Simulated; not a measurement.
# The chromium atom (septet): density functionals in def2-SVP, part 2 of 2

Gaussian basis; def2-SVP, all electrons in the functionals, frozen cores in the correlation of double hybrids and RPA. Earlier steps stand in the parts before.

### Step 11. r2SCAN0 (unrestricted)

Input file in.yaml:

```yaml
crystal:
  periodic: [false, false, false]
  atoms:
    - {symbol: Cr, position_ang: [0.000000, 0.000000, 0.000000]}
basis:
  gaussian: {orbitals: def2-SVP}
magnetization: {spin_polarized: true, initial_magnetization: 6}
hamiltonian: {xc: {name: r2SCAN0}}
```

Run with:

```sh
dft run in.yaml --threads 1 --pin off --events-out ev --progress --plain --max-ram 2393MiB
```

Log, shortened:

```text
Functional definition: r2SCAN0
  name "r2SCAN0"
  cite "Bursch, Neugebauer, Ehlert & Grimme, J. Chem. Phys. 156, 134105 (2022) doi:10.1063/5.0086040"
  cite "Furness, Kaplan, Ning, Perdew & Sun, J. Phys. Chem. Lett. 11, 8208 (2020) doi:10.1021/acs.jpclett.0c02405"
  cite "Furness, Kaplan, Ning, Perdew & Sun, J. Phys. Chem. Lett. 11, 9248 (2020) doi:10.1021/acs.jpclett.0c03077"
  parent r2scan
[...]
237 factors; integrals over basis functions are off by at most 1.2e-4 eV
[...]
mean field -28415.44263339 eV, -1044.2482560984 hartree, gradient 9.4e-6 eV, S^2 12.000002; 0 other end points of the search recorded, 0 dependent functions left out
reference -28415.44265055 eV, -1044.2482567290 hartree; 15, 9 occupied and 16, 22 virtual orbitals, 237 factors
Total energy: -28415.44265055 eV, -1044.2482567290 hartree
```

Run time: 0.84 s. Hardware: 1 thread of Intel Xeon 6975P-C, shared host.

From the report: ⟨S²⟩ of the determinant 12.000 (pure septet: 12.00).

### Step 12. BHLYP (unrestricted)

Edit in.yaml of step 11 so:

```diff
@@ -7,2 +7,2 @@
 magnetization: {spin_polarized: true, initial_magnetization: 6}
-hamiltonian: {xc: {name: r2SCAN0}}
+hamiltonian: {xc: {name: BHLYP}}
```

The command is unchanged.

Log:

```text
Functional definition: BHLYP
  name "BHLYP"
  cite "Becke, J. Chem. Phys. 98, 1372 (1993) doi:10.1063/1.464304"
  cite "Becke, Phys. Rev. A 38, 3098 (1988) doi:10.1103/PhysRevA.38.3098"
  cite "Lee, Yang & Parr, Phys. Rev. B 37, 785 (1988) doi:10.1103/PhysRevB.37.785"
  parameter a = 0.5
  exchange = (1 - a)*b88_x + a*exact_x
  correlation = lyp_c
237 factors; integrals over basis functions are off by at most 1.2e-4 eV
mean field evaluation 1: about -28413.0046 eV, gradient 2.1e1 eV
mean field evaluation 2: about -28413.8358 eV, gradient 2.0e1 eV
mean field evaluation 4: about -28415.6854 eV, gradient 7.3e-2 eV
mean field evaluation 8: about -28415.6862 eV, gradient 9.7e-4 eV
mean field -28415.68624430 eV, -1044.2572086340 hartree, gradient 6.3e-5 eV, S^2 12.000084; 0 other end points of the search recorded, 0 dependent functions left out
reference -28415.68636401 eV, -1044.2572130333 hartree; 15, 9 occupied and 16, 22 virtual orbitals, 237 factors
Total energy: -28415.68636401 eV, -1044.2572130333 hartree
```

It took 0.42 s on 1 thread of Intel Xeon 6975P-C, shared host.

From the report: ⟨S²⟩ of the determinant 12.000 (pure septet: 12.00).

### Step 13. CAM-B3LYP (unrestricted)

Edit in.yaml of step 12 so:

```diff
@@ -7,2 +7,2 @@
 magnetization: {spin_polarized: true, initial_magnetization: 6}
-hamiltonian: {xc: {name: BHLYP}}
+hamiltonian: {xc: {name: CAM-B3LYP}}
```

The command is unchanged.

Log, shortened:

```text
Functional definition: CAM-B3LYP
  name "CAM-B3LYP"
  cite "Yanai, Tew & Handy, Chem. Phys. Lett. 393, 51 (2004) doi:10.1016/j.cplett.2004.06.011"
  cite "Iikura, Tsuneda, Yanai & Hirao, J. Chem. Phys. 115, 3540 (2001) doi:10.1063/1.1383587"
  cite "Becke, Phys. Rev. A 38, 3098 (1988) doi:10.1103/PhysRevA.38.3098"
  cite "Lee, Yang & Parr, Phys. Rev. B 37, 785 (1988) doi:10.1103/PhysRevB.37.785"
  cite "Vosko, Wilk & Nusair, Can. J. Phys. 58, 1200 (1980) doi:10.1139/p80-159"
[...]
  # Exact exchange under (alpha + beta erf(omega r))/r, Becke's under what is left of 1/r.
[...]
237 factors; integrals over basis functions are off by at most 1.2e-4 eV
55 factors; integrals over basis functions are off by at most 3.9e-4 eV
[...]
mean field -28417.47841932 eV, -1044.3230698514 hartree, gradient 1.2e-5 eV, S^2 12.000049; 0 other end points of the search recorded, 0 dependent functions left out
reference -28417.47850454 eV, -1044.3230729831 hartree; 15, 9 occupied and 16, 22 virtual orbitals, 237 factors
Total energy: -28417.47850454 eV, -1044.3230729831 hartree
```

Run time: 0.48 s. Hardware: 1 thread of Intel Xeon 6975P-C, shared host.

From the report: ⟨S²⟩ of the determinant 12.000 (pure septet: 12.00).

### Step 14. wB97X-V (unrestricted)

Edit in.yaml of step 13 so:

```diff
@@ -7,2 +7,2 @@
 magnetization: {spin_polarized: true, initial_magnetization: 6}
-hamiltonian: {xc: {name: CAM-B3LYP}}
+hamiltonian: {xc: {name: wB97X-V}}
```

The command is unchanged.

Log, shortened:

```text
Functional definition: wB97X-V
  name "wB97X-V"
  cite "Mardirossian & Head-Gordon, Phys. Chem. Chem. Phys. 16, 9904 (2014) doi:10.1039/C3CP54374A"
  cite "Becke, J. Chem. Phys. 107, 8554 (1997) doi:10.1063/1.475007"
  cite "Vydrov & Van Voorhis, J. Chem. Phys. 133, 244103 (2010) doi:10.1063/1.3521275"
[...]
      + integral(e_c_pw_opposite_spin*poly(b97_u_opposite, cos0, cos1)) + vv10(b, c)
237 factors; integrals over basis functions are off by at most 1.2e-4 eV
48 factors; integrals over basis functions are off by at most 8.1e-4 eV
[...]
mean field -28412.19117249 eV, -1044.1287671142 hartree, gradient 7.0e-5 eV, S^2 12.000007; 0 other end points of the search recorded, 0 dependent functions left out
reference -28412.19117501 eV, -1044.1287672068 hartree; 15, 9 occupied and 16, 22 virtual orbitals, 237 factors
Total energy: -28412.19117501 eV, -1044.1287672068 hartree
```

Wall time 1.4 s (1 thread of Intel Xeon 6975P-C, shared host).

From the report: ⟨S²⟩ of the determinant 12.000 (pure septet: 12.00).

### Step 15. wB97M-V (unrestricted)

Edit in.yaml of step 14 so:

```diff
@@ -7,2 +7,3 @@
 magnetization: {spin_polarized: true, initial_magnetization: 6}
-hamiltonian: {xc: {name: wB97X-V}}
+hamiltonian: {xc: {name: wB97M-V}}
+output: {orbitals: {seedname: orbitals}}
```

Launched as before.

Log, shortened:

```text
Functional definition: wB97M-V
  name "wB97M-V"
  cite "Mardirossian & Head-Gordon, J. Chem. Phys. 144, 214110 (2016) doi:10.1063/1.4952647"
  cite "Becke, J. Chem. Phys. 107, 8554 (1997) doi:10.1063/1.475007"
  cite "Vydrov & Van Voorhis, J. Chem. Phys. 133, 244103 (2010) doi:10.1063/1.3521275"
  # Of w^i u^j: cxij and so on, Table III.
[...]
  gx(w, u) = 1 - cx + cx01*u + cx10*w
  gss(w, u) = css00 + css04*u^4 + css10*w + css20*w^2 + css43*w^4*u^3
  gos(w, u) = cos00 + cos10*w + (cos20 + cos21*u)*w^2 + (cos60 + cos61*u)*w^6
[...]
      + integral(e_c_pw_mod_opposite_spin*gos(b97_w_opposite, b97_u_opposite)) + vv10(b, c)
237 factors; integrals over basis functions are off by at most 1.2e-4 eV
48 factors; integrals over basis functions are off by at most 8.1e-4 eV
[...]
mean field -28414.47422984 eV, -1044.2126679241 hartree, gradient 4.7e-5 eV, S^2 12.000014; 0 other end points of the search recorded, 0 dependent functions left out
reference -28414.47426413 eV, -1044.2126691843 hartree; 15, 9 occupied and 16, 22 virtual orbitals, 237 factors
Total energy: -28414.47426413 eV, -1044.2126691843 hartree
```

Wall time 1.6 s (1 thread of Intel Xeon 6975P-C, shared host).

From the report: ⟨S²⟩ of the determinant 12.000 (pure septet: 12.00).

### Step 16. HSE06 (unrestricted)

Edit in.yaml of step 15 so:

```diff
@@ -7,3 +7,2 @@
 magnetization: {spin_polarized: true, initial_magnetization: 6}
-hamiltonian: {xc: {name: wB97M-V}}
-output: {orbitals: {seedname: orbitals}}
+hamiltonian: {xc: {name: HSE06}}
```

Launched as before.

Log, shortened:

```text
Functional definition: HSE06
  name "HSE06"
  cite "Heyd, Scuseria & Ernzerhof, J. Chem. Phys. 118, 8207 (2003) doi:10.1063/1.1564060"
  cite "Krukau, Vydrov, Izmaylov & Scuseria, J. Chem. Phys. 125, 224106 (2006) doi:10.1063/1.2404663"
  cite "Heyd & Scuseria, J. Chem. Phys. 120, 7274 (2004) doi:10.1063/1.1668634"
  cite "Ernzerhof & Perdew, J. Chem. Phys. 109, 3313 (1998) doi:10.1063/1.476928"
  cite "Perdew, Burke & Ernzerhof, Phys. Rev. Lett. 77, 3865 (1996) doi:10.1103/PhysRevLett.77.3865"
  parent pbe
[...]
  # The whole range is PBE's own exchange, as in plane waves. The composition of these papers is wPBEh.
[...]
237 factors; integrals over basis functions are off by at most 1.2e-4 eV
35 factors; integrals over basis functions are off by at most 4.7e-6 eV
[...]
mean field -28410.66712498 eV, -1044.0727594013 hartree, gradient 5.3e-6 eV, S^2 12.000010; 0 other end points of the search recorded, 0 dependent functions left out
reference -28410.66716462 eV, -1044.0727608579 hartree; 15, 9 occupied and 16, 22 virtual orbitals, 237 factors
Total energy: -28410.66716462 eV, -1044.0727608579 hartree
```

Wall time 0.51 s (1 thread of Intel Xeon 6975P-C, shared host).

From the report: ⟨S²⟩ of the determinant 12.000 (pure septet: 12.00).

### Step 17. B2PLYP (unrestricted)

Edit in.yaml of step 16 so:

```diff
@@ -7,2 +7,3 @@
 magnetization: {spin_polarized: true, initial_magnetization: 6}
-hamiltonian: {xc: {name: HSE06}}
+hamiltonian: {xc: {name: B2PLYP}}
+correlation: {electrons: outside_noble_gas}
```

Launched as before.

Log, shortened:

```text
Functional definition: B2PLYP
  name "B2PLYP"
  cite "Grimme, J. Chem. Phys. 124, 034108 (2006) doi:10.1063/1.2148954"
  cite "Becke, Phys. Rev. A 38, 3098 (1988) doi:10.1103/PhysRevA.38.3098"
  cite "Lee, Yang & Parr, Phys. Rev. B 37, 785 (1988) doi:10.1103/PhysRevB.37.785"
[...]
237 factors; integrals over basis functions are off by at most 1.2e-4 eV
[...]
mean field -28408.17367031 eV, -1043.9811266320 hartree, gradient 4.3e-6 eV, S^2 12.000035; 0 other end points of the search recorded, 0 dependent functions left out
9 core orbitals not correlated: weight in the atoms' cores, before any rotation towards them, 1.000 or more for the frozen orbitals, at most 0.000 for the correlated occupied ones
reference -28408.17378402 eV, -1043.9811308110 hartree; 6, 0 occupied and 16, 22 virtual orbitals, 237 factors
second order -1.80518364 eV of doubles, -0.00000000 eV of singles
Total energy: -28408.66118361 eV, -1043.9990424153 hartree
```

It took 0.6 s on 1 thread of Intel Xeon 6975P-C, shared host.

From the report: ⟨S²⟩ of the determinant 12.000 (pure septet: 12.00).

### Step 18. PBE-QIDH (unrestricted)

Edit in.yaml of step 17 so:

```diff
@@ -7,3 +7,3 @@
 magnetization: {spin_polarized: true, initial_magnetization: 6}
-hamiltonian: {xc: {name: B2PLYP}}
+hamiltonian: {xc: {name: PBE-QIDH}}
 correlation: {electrons: outside_noble_gas}
```

Launched as before.

Log, shortened:

```text
Functional definition: PBE-QIDH
  name "PBE-QIDH"
  cite "Brémond, Sancho-García, Pérez-Jiménez & Adamo, J. Chem. Phys. 141, 031101 (2014) doi:10.1063/1.4890314"
  cite "Perdew, Burke & Ernzerhof, Phys. Rev. Lett. 77, 3865 (1996) doi:10.1103/PhysRevLett.77.3865"
[...]
237 factors; integrals over basis functions are off by at most 1.2e-4 eV
[...]
mean field -28403.58838082 eV, -1043.8126203513 hartree, gradient 1.1e-6 eV, S^2 12.000003; 0 other end points of the search recorded, 0 dependent functions left out
9 core orbitals not correlated: weight in the atoms' cores, before any rotation towards them, 1.000 or more for the frozen orbitals, at most 0.000 for the correlated occupied ones
reference -28403.58839238 eV, -1043.8126207764 hartree; 6, 0 occupied and 16, 22 virtual orbitals, 237 factors
second order -1.66740737 eV of doubles, -0.00000000 eV of singles
Total energy: -28404.14419484 eV, -1043.8330461399 hartree
```

Run time: 0.54 s. Hardware: 1 thread of Intel Xeon 6975P-C, shared host.

From the report: ⟨S²⟩ of the determinant 12.000 (pure septet: 12.00).

### Step 19. RPA-PBE

Input file in.yaml:

```yaml
crystal:
  periodic: [false, false, false]
  atoms:
    - {symbol: Cr, position_ang: [0.000000, 0.000000, 0.000000]}
basis:
  gaussian: {orbitals: def2-SVP}
magnetization: {spin_polarized: true, initial_magnetization: 6}
hamiltonian: {xc: {name: PBE}}
correlation: {method: rpa, electrons: outside_noble_gas}
```

The command is unchanged.

Log, shortened:

```text
Functional definition: PBE
  name "PBE"
  cite "Perdew, Burke & Ernzerhof, Phys. Rev. Lett. 77, 3865 (1996) doi:10.1103/PhysRevLett.77.3865"
  parent pbe
[...]
237 factors; integrals over basis functions are off by at most 1.2e-4 eV
[...]
mean field -28409.92549240 eV, -1044.0455049066 hartree, gradient 8.1e-6 eV, S^2 12.000038; 0 other end points of the search recorded, 0 dependent functions left out
9 core orbitals not correlated: weight in the atoms' cores, before any rotation towards them, 1.000 or more for the frozen orbitals, at most 0.000 for the correlated occupied ones
reference -28386.69108963 eV, -1043.1916563538 hartree; 6, 0 occupied and 16, 22 virtual orbitals, 237 factors
Total energy: -28390.00798980 eV, -1043.3135501865 hartree
```

Run time: 0.45 s. Hardware: 1 thread of Intel Xeon 6975P-C, shared host.

From the report: ⟨S²⟩ of the determinant 12.000 (pure septet: 12.00).

### Step 20. Side by side

```csv
functional,energy (eV),⟨S²⟩,time
SPW92,-28354.5970,12.000,0.21 s
PBE,-28409.9255,12.000,0.33 s
BLYP,-28417.0938,12.000,0.33 s
revPBE,-28413.6413,12.000,0.33 s
r2SCAN,-28415.9154,12.000,0.75 s
B97M-V,-28409.9633,12.000,1.1 s
PBE0,-28410.8560,12.000,0.42 s
B3LYP,-28416.8756,12.000,0.45 s
r2SCANh,-28415.7241,12.000,0.84 s
r2SCAN0,-28415.4427,12.000,0.84 s
BHLYP,-28415.6864,12.000,0.42 s
CAM-B3LYP,-28417.4785,12.000,0.48 s
wB97X-V,-28412.1912,12.000,1.4 s
wB97M-V,-28414.4743,12.000,1.6 s
HSE06,-28410.6672,12.000,0.51 s
B2PLYP,-28408.6612,12.000,0.6 s
PBE-QIDH,-28404.1442,12.000,0.54 s
RPA-PBE,-28390.0080,12.000,0.45 s
```

Orbital levels of the runs that wrote orbitals: PBE HOMO -3.10, LUMO -0.86 eV; PBE0 HOMO -4.55, LUMO -0.34 eV; wB97M-V HOMO -6.19, LUMO 1.68 eV.

### Step 21. Summary of results

This closing draws on all 2 parts.

```
                quantity                        value
spread of total energies                      62.9 eV
       quickest, slowest  SPW92 0.21 s, wB97M-V 1.6 s
```

Total energies of different functionals can't be ranked; only differences within one functional count. These atomic energies are the zero for atomisation energies at the same level.
